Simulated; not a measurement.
# The tantalum atom (quartet): from Hartree-Fock to the top rungs, def2-TZVPD

Aim: climb from Hartree-Fock through coupled cluster and multireference methods for the tantalum atom (quartet) at one geometry and basis, and see what each rung misses.

Computed with an electronic-structure code, Gaussian basis. Level: def2-TZVPD, core rule «outside noble gas», up to 4 orbitals frozen.

Plan: UHF; CCSD(T) on ROHF; CCSD(T) on UHF; CISD; CCSDT(Q) on ROHF; CCSDT(Q) on UHF; CASSCF and MRCISD+Q, 5 electrons in 6 orbitals; CASSCF and MRCISD+Q(relaxed), 5 electrons in 6 orbitals; CASSCF and NEVPT4(SD), 5 electrons in 6 orbitals; CASSCF and NEVPT2, 5 electrons in 6 orbitals; Full CI.

## 1. The atom

A free atom, in its lowest state of this spin that the program finds. No spin-orbit coupling is included. Elements past krypton take def2 core potentials.

1 atom, charge 0, spin multiplicity 4.

In the tables R marks a restricted open-shell determinant and U an unrestricted one; 'valence' is the active space of 5 electrons in 6 orbitals; energies count from the table's Hartree-Fock row.

## 2. UHF

in.yaml

```yaml
crystal:
  periodic: [false, false, false]
  atoms:
    - {symbol: Ta, position_ang: [0.000000, 0.000000, 0.000000]}
basis:
  gaussian: {orbitals: def2-TZVPD}
magnetization: {spin_polarized: true, initial_magnetization: 3}
hamiltonian: {xc: hf}
output: {orbitals: {seedname: orbitals}}
```

Run with:

```bash
> dft run in.yaml --threads 1 --pin off --events-out ev --progress --plain --max-ram 2393MiB
```

Output:

```text
Functional definition: HF
  name "HF"
  cite "Fock, Z. Phys. 61, 126 (1930) doi:10.1007/BF01340294"
  parent pbe
  exchange = exact_x
  correlation = 0
512 factors; their error is unknown
mean field evaluation 1: about -1530.8876 eV, gradient 7.2e0 eV
mean field evaluation 2: about -1531.4179 eV, gradient 2.8e0 eV
mean field evaluation 4: about -1531.5057 eV, gradient 3.1e-1 eV
mean field evaluation 8: about -1531.5631 eV, gradient 1.6e-1 eV
mean field evaluation 16: about -1531.6081 eV, gradient 5.0e-1 eV
mean field evaluation 32: about -1531.5635 eV, gradient 1.0e-4 eV
mean field evaluation 64: about -1530.8247 eV, gradient 2.5e0 eV
mean field evaluation 96: about -1530.7368 eV, gradient 4.7e0 eV
mean field evaluation 128: about -1531.2598 eV, gradient 6.3e0 eV
mean field evaluation 160: about -1531.2980 eV, gradient 3.8e0 eV
mean field evaluation 192: about -1531.7404 eV, gradient 2.0e-1 eV
mean field evaluation 224: about -1531.7522 eV, gradient 1.8e-2 eV
mean field evaluation 256: about -1531.3607 eV, gradient 9.5e-1 eV
mean field evaluation 288: about -1531.7522 eV, gradient 5.4e-3 eV
mean field evaluation 320: about -1531.4234 eV, gradient 3.0e0 eV
mean field evaluation 352: about -1531.3628 eV, gradient 8.6e-1 eV
mean field evaluation 384: about -1531.7522 eV, gradient 4.1e-3 eV
mean field -1531.75219615 eV, -56.2908549496 hartree, gradient 1.3e-5 eV, S^2 3.775652; 6 other end points of the search recorded, 0 dependent functions left out
reference -1531.75219615 eV, -56.2908549496 hartree; 8, 5 occupied and 35, 38 virtual orbitals, 512 factors
Total energy: -1531.75219615 eV, -56.2908549496 hartree
```

Wall time 1.1 s (1 thread of Intel Xeon 6975P-C, shared host).

From the report: ⟨S²⟩ of the determinant 3.776 (pure quartet: 3.75).

## 3. CCSD(T) on ROHF

in.yaml

```yaml
crystal:
  periodic: [false, false, false]
  atoms:
    - {symbol: Ta, position_ang: [0.000000, 0.000000, 0.000000]}
basis:
  gaussian: {orbitals: def2-TZVPD}
magnetization: {spin_polarized: false, initial_magnetization: 3}
correlation: {method: ccsd_t, electrons: outside_noble_gas}
```

Launched as before.

Output:

```text
Functional definition: HF
  name "HF"
  cite "Fock, Z. Phys. 61, 126 (1930) doi:10.1007/BF01340294"
  parent pbe
  exchange = exact_x
  correlation = 0
253 factors; integrals over basis functions are off by at most 2.2e-4 eV
mean field evaluation 1: about -1530.5188 eV, gradient 7.7e0 eV
mean field evaluation 2: about -1530.5188 eV, gradient 7.7e0 eV
mean field evaluation 4: about -1531.3832 eV, gradient 1.8e0 eV
mean field evaluation 8: about -1531.4054 eV, gradient 6.4e-4 eV
mean field evaluation 16: about -1531.4478 eV, gradient 4.9e-1 eV
mean field evaluation 32: about -1531.5010 eV, gradient 6.5e-1 eV
mean field evaluation 64: about -1530.5188 eV, gradient 7.7e0 eV
mean field evaluation 96: about -1530.8186 eV, gradient 3.0e-4 eV
mean field evaluation 128: about -1530.1772 eV, gradient 9.7e0 eV
mean field evaluation 160: about -1530.8578 eV, gradient 7.7e-1 eV
mean field evaluation 192: about -1531.4251 eV, gradient 9.3e-1 eV
mean field evaluation 224: about -1531.5746 eV, gradient 7.3e-1 eV
mean field evaluation 256: about -1531.5718 eV, gradient 2.4e-1 eV
mean field evaluation 288: about -1531.5425 eV, gradient 1.0e0 eV
mean field evaluation 320: about -1531.5606 eV, gradient 2.9e-1 eV
mean field evaluation 352: about -1531.5824 eV, gradient 9.4e-2 eV
mean field evaluation 384: about -1531.5835 eV, gradient 2.5e-4 eV
mean field evaluation 416: about -1529.1566 eV, gradient 5.0e-3 eV
mean field evaluation 448: about -1529.3465 eV, gradient 2.7e0 eV
mean field evaluation 480: about -1529.1537 eV, gradient 2.4e-2 eV
mean field evaluation 512: about -1529.1453 eV, gradient 4.6e-1 eV
mean field evaluation 544: about -1529.1562 eV, gradient 1.7e-1 eV
mean field evaluation 576: about -1528.6388 eV, gradient 1.3e0 eV
mean field evaluation 608: about -1528.6298 eV, gradient 2.3e0 eV
mean field evaluation 640: about -1528.7942 eV, gradient 2.4e0 eV
mean field evaluation 672: about -1531.5835 eV, gradient 1.1e-3 eV
mean field evaluation 704: about -1531.3830 eV, gradient 1.8e0 eV
mean field evaluation 736: about -1531.1743 eV, gradient 2.0e0 eV
mean field evaluation 768: about -1530.8186 eV, gradient 3.5e-3 eV
mean field evaluation 800: about -1529.1524 eV, gradient 5.9e-1 eV
mean field evaluation 832: about -1529.0523 eV, gradient 8.4e-1 eV
mean field evaluation 864: about -1529.1384 eV, gradient 4.3e-5 eV
mean field evaluation 896: about -1529.1622 eV, gradient 8.9e-1 eV
mean field evaluation 928: about -1529.4026 eV, gradient 2.3e0 eV
mean field evaluation 960: about -1529.0256 eV, gradient 1.4e0 eV
mean field evaluation 992: about -1529.1538 eV, gradient 9.2e-4 eV
mean field evaluation 1024: about -1529.1537 eV, gradient 4.4e-2 eV
mean field evaluation 1056: about -1529.1527 eV, gradient 3.3e-2 eV
mean field -1531.58353841 eV, -56.2846568921 hartree, gradient 4.3e-6 eV, S^2 3.750000; 21 other end points of the search recorded, 0 dependent functions left out
mean field evaluation 1088: about -1530.9019 eV, gradient 3.9e0 eV
mean field evaluation 1120: about -1531.7522 eV, gradient 1.1e-3 eV
mean field evaluation 1152: about -1531.7490 eV, gradient 6.7e-1 eV
determinant -1531.58353841 eV, -56.2846568921 hartree, with singles and doubles -1533.67436085 eV, -56.3614931994 hartree
determinant -1531.40542123 eV, -56.2781112064 hartree, with singles and doubles -1533.56104007 eV, -56.3573287377 hartree
determinant -1530.81863570 eV, -56.2565472358 hartree, with singles and doubles -1533.12747749 eV, -56.3413956068 hartree
determinant -1529.15664982 eV, -56.1954703811 hartree, with singles and doubles -1531.07421118 eV, -56.2659394615 hartree
determinant -1529.15375046 eV, -56.1953638319 hartree, with singles and doubles -1531.08344221 eV, -56.2662786955 hartree
determinant -1529.13838273 eV, -56.1947990783 hartree, with singles and doubles -1531.09020108 eV, -56.2665270796 hartree
determinant -1529.07949230 eV, -56.1926348946 hartree, with singles and doubles -1531.02568543 eV, -56.2641561732 hartree
determinant -1531.58353841 eV, -56.2846568921 hartree, with singles and doubles -1533.64935596 eV, -56.3605742868 hartree
determinant -1531.40542123 eV, -56.2781112064 hartree, with singles and doubles -1533.54536805 eV, -56.3567528015 hartree
determinant -1530.81863570 eV, -56.2565472358 hartree, with singles and doubles -1533.13435949 eV, -56.3416485153 hartree
4 core orbitals not correlated: weight in the atoms' cores, before any rotation towards them, 1.000 or more for the frozen orbitals, at most 0.000 for the correlated occupied ones
reference -1531.58353841 eV, -56.2846568921 hartree; 4, 1 occupied and 35, 38 virtual orbitals, 253 factors
second order -1.63253892 eV of doubles, -0.02880011 eV of singles
cycle   1  -2.06581793 eV  change   -3.8e-7 eV  update   7.8e-6
cycle   2  -2.06581877 eV  change   -8.4e-7 eV  update   7.5e-6
cycle   3  -2.06581855 eV  change    2.3e-7 eV  update   6.1e-6
perturbative correction -0.09642614 eV, -0.0035435954 hartree
Total energy: -1533.74578310 eV, -56.3641179188 hartree
```

Wall time 4.5 s (1 thread of Intel Xeon 6975P-C, shared host).

From the report: correlation -2.1622 eV; T1 0.024; largest double amplitude 0.06.

## 4. CCSD(T) on UHF

in.yaml

```yaml
crystal:
  periodic: [false, false, false]
  atoms:
    - {symbol: Ta, position_ang: [0.000000, 0.000000, 0.000000]}
basis:
  gaussian: {orbitals: def2-TZVPD}
magnetization: {spin_polarized: true, initial_magnetization: 3}
correlation: {method: ccsd_t, electrons: outside_noble_gas}
```

Same command.

Output:

```text
Functional definition: HF
  name "HF"
  cite "Fock, Z. Phys. 61, 126 (1930) doi:10.1007/BF01340294"
  parent pbe
  exchange = exact_x
  correlation = 0
253 factors; integrals over basis functions are off by at most 2.2e-4 eV
mean field evaluation 1: about -1530.9353 eV, gradient 7.2e0 eV
mean field evaluation 2: about -1530.9368 eV, gradient 7.2e0 eV
mean field evaluation 4: about -1531.5437 eV, gradient 7.8e-1 eV
mean field evaluation 8: about -1531.5635 eV, gradient 5.4e-3 eV
mean field evaluation 16: about -1531.6080 eV, gradient 5.0e-1 eV
mean field evaluation 32: about -1531.6077 eV, gradient 4.5e-1 eV
mean field evaluation 64: about -1531.7522 eV, gradient 5.4e-5 eV
mean field evaluation 96: about -1531.7522 eV, gradient 1.9e-6 eV
mean field evaluation 128: about -1531.7522 eV, gradient 1.9e-6 eV
mean field evaluation 160: about -1531.7521 eV, gradient 5.0e-2 eV
mean field evaluation 192: about -1531.7521 eV, gradient 6.5e-2 eV
mean field evaluation 224: about -1531.6890 eV, gradient 8.5e-1 eV
mean field evaluation 256: about -1531.7514 eV, gradient 5.8e-2 eV
mean field evaluation 288: about -1531.7520 eV, gradient 3.5e-2 eV
mean field evaluation 320: about -1531.5634 eV, gradient 2.1e-2 eV
mean field evaluation 352: about -1531.3752 eV, gradient 1.7e0 eV
mean field evaluation 384: about -1531.1850 eV, gradient 1.8e0 eV
mean field evaluation 416: about -1531.7510 eV, gradient 1.4e-1 eV
mean field evaluation 448: about -1529.8154 eV, gradient 1.5e-1 eV
mean field evaluation 480: about -1529.7340 eV, gradient 2.2e-1 eV
mean field evaluation 512: about -1529.7874 eV, gradient 1.6e-1 eV
mean field evaluation 544: about -1530.4981 eV, gradient 2.0e0 eV
mean field evaluation 576: about -1529.6401 eV, gradient 1.3e0 eV
mean field evaluation 608: about -1529.8052 eV, gradient 8.3e-2 eV
mean field evaluation 640: about -1529.8057 eV, gradient 3.0e-4 eV
mean field evaluation 672: about -1528.9939 eV, gradient 3.2e-3 eV
mean field evaluation 704: about -1529.2476 eV, gradient 1.1e-3 eV
mean field evaluation 736: about -1529.2361 eV, gradient 2.9e-2 eV
mean field evaluation 768: about -1529.1599 eV, gradient 5.3e-1 eV
mean field -1531.75221104 eV, -56.2908554968 hartree, gradient 8.9e-6 eV, S^2 3.775652; 29 other end points of the search recorded, 0 dependent functions left out
determinant -1531.75221104 eV, -56.2908554968 hartree, with singles and doubles -1533.76320899 eV, -56.3647583085 hartree
determinant -1531.56346960 eV, -56.2839193769 hartree, with singles and doubles -1533.65023564 eV, -56.3606066145 hartree
determinant -1530.94168919 eV, -56.2610693681 hartree, with singles and doubles -1533.18835812 eV, -56.3436329286 hartree
determinant -1529.82578140 eV, -56.2200605135 hartree, with singles and doubles -1532.01006164 eV, -56.3003313317 hartree
determinant -1529.80565610 eV, -56.2193209223 hartree, with singles and doubles -1531.56440141 eV, -56.2839536202 hartree
determinant -1529.70383715 eV, -56.2155791447 hartree, with singles and doubles -1531.94562951 eV, -56.2979634945 hartree
determinant -1529.68823784 eV, -56.2150058806 hartree, with singles and doubles -1531.99835718 eV, -56.2999012005 hartree
determinant -1529.67168982 eV, -56.2143977523 hartree, with singles and doubles -1531.58631538 eV, -56.2847589438 hartree
determinant -1529.24755827 eV, -56.1988112052 hartree, with singles and doubles -1531.14724652 eV, -56.2686234606 hartree
determinant -1529.23552683 eV, -56.1983690578 hartree, with singles and doubles -1531.19132728 eV, -56.2702433986 hartree
determinant -1528.99388911 eV, -56.1894890355 hartree, with singles and doubles -1530.86209400 eV, -56.2581442989 hartree
determinant -1531.75221104 eV, -56.2908554968 hartree, with singles and doubles -1533.74575618 eV, -56.3641169294 hartree
determinant -1531.56346960 eV, -56.2839193769 hartree, with singles and doubles -1533.63463543 eV, -56.3600333171 hartree
4 core orbitals not correlated: weight in the atoms' cores, before any rotation towards them, 0.999 or more for the frozen orbitals, at most 0.000 for the correlated occupied ones
reference -1531.75221104 eV, -56.2908554968 hartree; 4, 1 occupied and 35, 38 virtual orbitals, 253 factors
second order -1.57730221 eV of doubles, -0.00000000 eV of singles
cycle   1  -1.99354547 eV  change   -3.2e-7 eV  update   6.7e-6
cycle   2  -1.99354570 eV  change   -2.4e-7 eV  update   6.5e-6
cycle   3  -1.99354615 eV  change   -4.4e-7 eV  update   6.0e-6
perturbative correction -0.09047650 eV, -0.0033249502 hartree
Total energy: -1533.83623369 eV, -56.3674419167 hartree
```

It took 3.9 s on 1 thread of Intel Xeon 6975P-C, shared host.

From the report: ⟨S²⟩ of the determinant 3.776 (pure quartet: 3.75); correlation -2.0840 eV; T1 0.023; largest double amplitude 0.06.

## 5. CISD

in.yaml

```yaml
crystal:
  periodic: [false, false, false]
  atoms:
    - {symbol: Ta, position_ang: [0.000000, 0.000000, 0.000000]}
basis:
  gaussian: {orbitals: def2-TZVPD}
magnetization: {spin_polarized: false, initial_magnetization: 3}
correlation: {active_space: {ras: {orbitals: [1, 3, 35], electrons: 5, max_holes: 2, max_particles: 2}, fixed_orbitals: true}}
```

Launched as before.

Output:

```text
Functional definition: HF
  name "HF"
  cite "Fock, Z. Phys. 61, 126 (1930) doi:10.1007/BF01340294"
  parent pbe
  exchange = exact_x
  correlation = 0
253 factors; integrals over basis functions are off by at most 2.2e-4 eV
mean field evaluation 1: about -1530.5188 eV, gradient 7.7e0 eV
mean field evaluation 2: about -1530.5188 eV, gradient 7.7e0 eV
mean field evaluation 4: about -1531.3832 eV, gradient 1.8e0 eV
mean field evaluation 8: about -1531.4054 eV, gradient 6.4e-4 eV
mean field evaluation 16: about -1531.4478 eV, gradient 4.9e-1 eV
mean field evaluation 32: about -1531.4054 eV, gradient 1.3e-4 eV
mean field evaluation 64: about -1531.5699 eV, gradient 6.4e-1 eV
mean field evaluation 96: about -1531.5835 eV, gradient 2.1e-3 eV
mean field evaluation 128: about -1531.5835 eV, gradient 8.0e-4 eV
mean field evaluation 160: about -1531.5645 eV, gradient 6.9e-1 eV
mean field evaluation 192: about -1531.3950 eV, gradient 8.0e-1 eV
mean field evaluation 224: about -1531.5833 eV, gradient 5.5e-2 eV
mean field -1531.58353841 eV, -56.2846568921 hartree, gradient 4.3e-6 eV, S^2 3.750000; 16 other end points of the search recorded, 0 dependent functions left out
reference -1531.58353841 eV, -56.2846568921 hartree; 8, 5 occupied and 35, 38 virtual orbitals, 253 factors
state -1533.62603550 eV, -56.3597172756 hartree
Total energy: -1533.62603550 eV, -56.3597172756 hartree
```

It took 1.7 s on 1 thread of Intel Xeon 6975P-C, shared host.

From the report: 9,728 determinants.

## 6. CCSDT(Q) on ROHF

in.yaml

```yaml
crystal:
  periodic: [false, false, false]
  atoms:
    - {symbol: Ta, position_ang: [0.000000, 0.000000, 0.000000]}
basis:
  gaussian: {orbitals: def2-TZVPD}
magnetization: {spin_polarized: false, initial_magnetization: 3}
correlation: {method: ccsdt_q, electrons: outside_noble_gas}
```

Launched as before.

Output:

```text
Functional definition: HF
  name "HF"
  cite "Fock, Z. Phys. 61, 126 (1930) doi:10.1007/BF01340294"
  parent pbe
  exchange = exact_x
  correlation = 0
385 factors; integrals over basis functions are off by at most 7.6e-7 eV
mean field evaluation 1: about -1530.5188 eV, gradient 7.7e0 eV
mean field evaluation 2: about -1530.5188 eV, gradient 7.7e0 eV
mean field evaluation 4: about -1531.3828 eV, gradient 1.8e0 eV
mean field evaluation 8: about -1531.4054 eV, gradient 3.6e-5 eV
mean field evaluation 16: about -1531.5833 eV, gradient 6.5e-2 eV
mean field evaluation 32: about -1531.5835 eV, gradient 1.7e-3 eV
mean field evaluation 64: about -1527.8829 eV, gradient 1.6e1 eV
mean field evaluation 96: about -1531.3981 eV, gradient 6.4e-1 eV
mean field evaluation 128: about -1531.5835 eV, gradient 5.0e-4 eV
mean field evaluation 160: about -1531.5235 eV, gradient 1.2e0 eV
mean field evaluation 192: about -1531.5310 eV, gradient 3.8e-1 eV
mean field evaluation 224: about -1531.3523 eV, gradient 1.6e0 eV
mean field evaluation 256: about -1531.5835 eV, gradient 1.5e-3 eV
mean field evaluation 288: about -1531.5805 eV, gradient 3.6e-1 eV
mean field evaluation 320: about -1529.1558 eV, gradient 1.8e-1 eV
mean field evaluation 352: about -1529.1422 eV, gradient 1.3e-1 eV
mean field evaluation 384: about -1528.8618 eV, gradient 3.1e0 eV
mean field evaluation 416: about -1529.0166 eV, gradient 2.2e0 eV
mean field evaluation 448: about -1529.1538 eV, gradient 4.0e-4 eV
mean field evaluation 480: about -1529.1436 eV, gradient 1.3e0 eV
mean field evaluation 512: about -1528.7463 eV, gradient 1.9e0 eV
mean field evaluation 544: about -1531.5835 eV, gradient 1.8e-3 eV
mean field evaluation 576: about -1531.5835 eV, gradient 8.7e-3 eV
mean field evaluation 608: about -1530.8185 eV, gradient 1.8e-1 eV
mean field evaluation 640: about -1529.1536 eV, gradient 4.6e-2 eV
mean field evaluation 672: about -1529.0794 eV, gradient 1.6e-1 eV
mean field evaluation 704: about -1529.2579 eV, gradient 1.3e0 eV
mean field evaluation 736: about -1529.0278 eV, gradient 5.2e-1 eV
mean field evaluation 768: about -1528.9527 eV, gradient 2.2e0 eV
mean field evaluation 800: about -1529.1190 eV, gradient 5.4e-1 eV
mean field evaluation 832: about -1530.8183 eV, gradient 6.0e-3 eV
mean field -1531.58353986 eV, -56.2846569452 hartree, gradient 1.3e-6 eV, S^2 3.750000; 21 other end points of the search recorded, 0 dependent functions left out
mean field evaluation 864: about -1530.8947 eV, gradient 3.9e0 eV
mean field evaluation 896: about -1531.7341 eV, gradient 5.2e-1 eV
mean field evaluation 928: about -1531.7522 eV, gradient 7.4e-5 eV
determinant -1531.58353986 eV, -56.2846569452 hartree, with singles and doubles -1533.67486439 eV, -56.3615117042 hartree
determinant -1531.40542288 eV, -56.2781112668 hartree, with singles and doubles -1533.55384111 eV, -56.3570641806 hartree
determinant -1530.81863821 eV, -56.2565473282 hartree, with singles and doubles -1533.12934632 eV, -56.3414642849 hartree
determinant -1529.15664998 eV, -56.1954703871 hartree, with singles and doubles -1531.07313231 eV, -56.2658998139 hartree
determinant -1529.15375358 eV, -56.1953639463 hartree, with singles and doubles -1531.08100525 eV, -56.2661891388 hartree
determinant -1529.13838292 eV, -56.1947990851 hartree, with singles and doubles -1531.08143930 eV, -56.2662050901 hartree
determinant -1529.07949238 eV, -56.1926348978 hartree, with singles and doubles -1531.02384937 eV, -56.2640886992 hartree
determinant -1531.58353986 eV, -56.2846569452 hartree, with singles and doubles -1533.64935750 eV, -56.3605743433 hartree
determinant -1531.40542288 eV, -56.2781112668 hartree, with singles and doubles -1533.54536878 eV, -56.3567528283 hartree
determinant -1530.81863821 eV, -56.2565473282 hartree, with singles and doubles -1533.13436994 eV, -56.3416488995 hartree
4 core orbitals not correlated: weight in the atoms' cores, before any rotation towards them, 1.000 or more for the frozen orbitals, at most 0.000 for the correlated occupied ones
reference -1531.58353986 eV, -56.2846569452 hartree; 4, 1 occupied and 35, 38 virtual orbitals, 385 factors
second order -1.63254280 eV of doubles, -0.02880021 eV of singles
cycle   1  -1.91887554 eV  change   -2.6e-1 eV  update   6.8e-2
cycle   2  -2.14893992 eV  change   -2.3e-1 eV  update   3.9e-2
cycle   3  -2.15816653 eV  change   -9.2e-3 eV  update   1.6e-2
cycle   4  -2.18198866 eV  change   -2.4e-2 eV  update   1.1e-2
cycle   5  -2.19861146 eV  change   -1.7e-2 eV  update   6.8e-3
cycle   6  -2.20356209 eV  change   -5.0e-3 eV  update   3.5e-3
cycle   7  -2.20556352 eV  change   -2.0e-3 eV  update   1.5e-3
cycle   8  -2.20394772 eV  change    1.6e-3 eV  update   7.4e-4
cycle   9  -2.20472761 eV  change   -7.8e-4 eV  update   3.6e-4
cycle  10  -2.20467440 eV  change    5.3e-5 eV  update   1.9e-4
cycle  11  -2.20464762 eV  change    2.7e-5 eV  update   1.2e-4
cycle  12  -2.20465223 eV  change   -4.6e-6 eV  update   9.1e-5
cycle  13  -2.20466634 eV  change   -1.4e-5 eV  update   6.3e-5
cycle  14  -2.20468103 eV  change   -1.5e-5 eV  update   4.4e-5
cycle  15  -2.20468607 eV  change   -5.0e-6 eV  update   2.3e-5
cycle  16  -2.20469364 eV  change   -7.6e-6 eV  update   1.2e-5
cycle  17  -2.20469562 eV  change   -2.0e-6 eV  update   3.0e-6
cycle  18  -2.20469605 eV  change   -4.3e-7 eV  update   7.3e-7
cycle  19  -2.20469631 eV  change   -2.6e-7 eV  update   2.9e-7
perturbative correction -0.00580916 eV, -0.0002134828 hartree
Total energy: -1533.79404533 eV, -56.3658915230 hartree
```

Run time: 11 s. Hardware: 1 thread of Intel Xeon 6975P-C, shared host.

From the report: correlation -2.2105 eV; T1 0.024; largest double amplitude 0.07.

(Part 1 of 2 ends here.)
